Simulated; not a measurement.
# YPdF: from a guess to a relaxed structure, part 3 of 3

The task: take a trial cell of YPdF to zero force and stress.

DFT PBE, scalar-relativistic, plane waves, PAW. The steps go on from the part before.

**5. Spin check on a coarse mesh**

The input, input.yaml:

```yaml
crystal:
  lattice:
    - [4.0461478577, 0.0, 0.0]
    - [0.0, 4.0461478577, 0.0]
    - [0.0, 0.0, 4.3190074792]
  atoms:
    - { symbol: "Y", position: [0.5, 0.5, 0.0] }
    - { symbol: Pd, position: [0.0, 0.0, 0.0], spin: 1.0 }
    - { symbol: F, position: [0.5, 0.5, 0.5] }
basis:
  ecutwfc: 420
kpoints:
  mp_grid: { grid: [4, 4, 4] }
hamiltonian:
  xc: pbe
scf:
  occupations: { method: gaussian, width: 0.1 }
  lower_state_search: "off"
output:
  forces: true
  stress: true
  eigenvalues: true
  populations: true
magnetization:
  spin_polarized: true
```

Run with:

```sh
> dft run input.yaml --threads 1 --pin off --max-ram 2560MiB --backend cpu --events-out ev --progress --plain --runs-dir out
```

What it wrote, shortened:

```text
[...]
SCF converged after 15 iterations
Magnetization: 0.0000 μB (18.0000 up, 18.0000 down)
Absolute magnetization: 0.0000 μB (∫|ρ↑−ρ↓|, with the PAW one-centre terms)
Spin contamination: 0.0000 ħ² per cell (⟨S²⟩ above its minimum at these occupations)
Per-site moments (μB) at R_I (Å): [(3.0060409894328985e-7, 0.8907952925849999), (4.19380481091525e-6, 1.1801866674935255), (1.5453197433124137e-7, 0.8907952925849999)]
[...]
       -0.076229       0.000000       0.000000
        0.000000      -0.076229       0.000000
        0.000000       0.000000       0.329310
  P = ⅓ Tr σ = 0.0590 GPa (0.590 kbar)
--- Band table (eV; the first three rows and the last of 36) ---
[... band rows left out ...]
[...]
--- Löwdin populations: 3 sites ---
  site symbol       q [e]    m [muB]
     0      Y     10.7652     0.0000
     1     Pd     17.4495     0.0000
     2      F      7.4366     0.0000
  spilling = 0.009688 (of n_electrons = 36.000000)
```

Wall time 14 s (1 thread of Intel Xeon at 2.50GHz (Skylake/Cascade Lake), shared host); peak memory 0.38 GiB.

Per atom:

| atom | Löwdin electrons |
| --- | --- |
| Y1 | 10.77 |
| Pd2 | 17.45 |
| F3 | 7.44 |

The Löwdin counts miss 0.35 of the 36 electrons, which the atomic orbitals do not span, so they are no charges.

The same cell is solved with trial moments on Pd. The largest site moment that stays is 0.00 μB and the cell's total 0.00 μB. The workflow keeps spin only above 0.25 μB on a site, so the next run goes without spin.

**6. Relaxation on the finer mesh**

The end of the coarse run is made exact in the group found at a tolerance of 0.06 Å and reduced to its primitive cell.

The input, input.yaml:

```yaml
crystal:
  lattice:
    - [4.0461478577, 0.0, 0.0]
    - [0.0, 4.0461478577, 0.0]
    - [0.0, 0.0, 4.3190074792]
  atoms:
    - { symbol: "Y", position: [0.5, 0.5, 0.0] }
    - { symbol: Pd, position: [0.0, 0.0, 0.0] }
    - { symbol: F, position: [0.5, 0.5, 0.5] }
basis:
  ecutwfc: 420
kpoints:
  mp_grid: { grid: [12, 12, 12] }
hamiltonian:
  xc: pbe
scf:
  occupations: { method: gaussian, width: 0.1 }
output:
  forces: true
  stress: true
  eigenvalues: true
  write_density: true
  write_potential: true
  elf: true
  volumetric_format: npy
relax:
  adjacent_minimum: "off"
  f_tol: 0.01
  max_steps: 80
  cell: { stress_tol: 0.05 }
```

Run with:

```sh
> dft run input.yaml --threads 1 --pin off --max-ram 2560MiB --backend cpu --events-out ev --progress --plain --runs-dir out
```

What it wrote, shortened:

```text
Warning: RAYON_NUM_THREADS=1 ignored (pool sized by the plan → 1); use --threads N
[...]
Pseudopotentials: kind: paw
Pseudopotential: Y, paw, valence charge 11, recommended cutoff 420 eV (normal), Y.paw
Pseudopotential: Pd, paw, valence charge 18, recommended cutoff 420 eV (normal), Pd.paw
Pseudopotential: F, paw, valence charge 7, recommended cutoff 420 eV (normal), F.paw
Functional definition: PBE
[...]
Crystal: 3 atoms, lattice volume = 70.708 Å³
[...]
--- Relaxed structure (3 steps of the walk, 3 accepted, 1 SCFs on fresh bases) ---
  F+E_penalty+E_count = -11632.32789349 eV   max|allowed force component| = 9.466e-30 eV/Å   (the final SCF, on the basis selected at the relaxed cell)
  cell:  # Å, volume = 70.7209 Å³
    - [4.040941652514104, 0.0, 0.0]
    - [0.0, 4.040941652514104, 0.0]
    - [0.0, 0.0, 4.330942076245259]
  atoms:
    - { symbol: Y, position: [0.5, 0.5, 0.0] }
    - { symbol: Pd, position: [-6.004118181386335e-38, 7.747249266304948e-39, 0.0] }
    - { symbol: F, position: [0.5, 0.5, 0.49999999999999994] }
```

Wall time 3.1 min (1 thread of Intel Xeon at 2.50GHz (Skylake/Cascade Lake), shared host); peak memory 0.57 GiB.

Relaxation path:

```
step  energy from step 1 (eV/cell)  largest force component (eV/Å)  pressure (GPa)  volume (Å³)
   1                        0.0000                          0.0000            0.10        70.71
   2                       -0.0005                          0.0000            0.06        70.65
   3                       -0.0005                          0.0000           -0.01        70.72
   4                       -0.0004                          0.0000           -0.01        70.72
```

Step 1 is the start. Step 4 repeats the geometry before it on a plane-wave basis chosen anew for that cell, so its energy need not be comparable with the rows above.

|  | before | after | change |
| --- | --- | --- | --- |
| a (Å) | 4.046 | 4.041 | -0.1 % |
| b (Å) | 4.046 | 4.041 | -0.1 % |
| c (Å) | 4.319 | 4.331 | +0.3 % |
| volume (Å³/atom) | 23.57 | 23.57 | 0.0 % |
| shortest distance (Å) | 2.160 | 2.165 | +0.3 % |
| space group (0.01 Å) | P4/mmm | P4/mmm | same |

The run keeps the 16 symmetry operations of the start, so it could not have lowered the symmetry.

Density in a lattice plane of the grid's cell (edges 4.04 and 4.33 Å, at 0.500 of the third edge), which holds Y and F.

Ten even steps from ' ' (0.01 e/Å³) to '@' (12.84 e/Å³):
```
              ..::::::::::::::..            
                ..::::::::::..              
                  ..........                
                                            
                                            
                                            
                    ......                  
                  ..------..                
                ..==**##**==..              
                ::++%%@@%%++::              
                ..==**##**==..              
                  ..------..                
                    ......                  
                                            
                                            
                                            
                  ..........                
                ..::::::::::..              
              ..::::::::::::::..            
              ..::::::::::::::..            
```
Columns run along the first of these edges and rows up along the second, over one cell in 22 and 20 even steps from the bottom left corner. Atoms in the plane (fractional): Y at (0.50, 0.00), F at (0.50, 0.50).

ELF in the same plane.

Values, 12 rows by 12 columns:
```
0.31 0.22 0.11 0.33 0.81 0.83 0.77 0.83 0.81 0.33 0.11 0.22
0.24 0.18 0.07 0.11 0.46 0.74 0.81 0.74 0.46 0.11 0.07 0.18
0.14 0.10 0.04 0.03 0.08 0.17 0.22 0.17 0.08 0.03 0.04 0.10
0.05 0.03 0.04 0.14 0.40 0.58 0.64 0.58 0.40 0.14 0.04 0.03
0.01 0.02 0.08 0.41 0.75 0.79 0.74 0.79 0.75 0.41 0.08 0.02
0.01 0.02 0.13 0.51 0.79 0.71 0.48 0.71 0.79 0.51 0.13 0.02
0.01 0.02 0.08 0.41 0.75 0.79 0.74 0.79 0.75 0.41 0.08 0.02
0.05 0.03 0.04 0.14 0.40 0.58 0.64 0.58 0.40 0.14 0.04 0.03
0.14 0.10 0.04 0.03 0.08 0.17 0.22 0.17 0.08 0.03 0.04 0.10
0.24 0.18 0.07 0.11 0.46 0.74 0.81 0.74 0.46 0.11 0.07 0.18
0.31 0.22 0.11 0.33 0.81 0.83 0.77 0.83 0.81 0.33 0.11 0.22
0.33 0.23 0.13 0.45 0.84 0.70 0.42 0.70 0.84 0.45 0.13 0.23
```
Columns run along the first of these edges and rows up along the second, over one cell in 12 and 12 even steps from the bottom left corner. Atoms in the plane (fractional): Y at (0.50, 0.00), F at (0.50, 0.50).

Both are smooth fields of the valence electrons: close to the nuclei they are not physical.

Outside the cores ELF peaks at 0.82 in the shell around F, 0.6 Å from F.

**7. Summary of results**

What follows sums up all 3 parts. Changes of volume or cell count from the first structure of part 1.

| quantity | value |
| --- | --- |
| symmetry at the end (tolerance 0.05 Å) | space group P4/mmm (No. 123) |
| conventional cell | a = 4.041 Å, b = 4.041 Å, c = 4.331 Å, α = 90.00°, β = 90.00°, γ = 90.00° |
| volume | 23.57 Å³/atom |
| energy over the elements (uncorrected; H, N, O, F and Cl as molecules) | -1.74 eV/atom |
| gap on the mesh | none (metal) |

**Reading.** The symmetry goes from space group Amm2 (No. 38) to space group P4/mmm (No. 123), and the volume per atom grows by 44.1 % from the first guess. It lies below the elements, which doesn't yet make it stable: competing phases were not computed in this session. No finished test with a distortion of lower symmetry is shown, so the end may be a saddle point. Other magnetic orders were not searched.
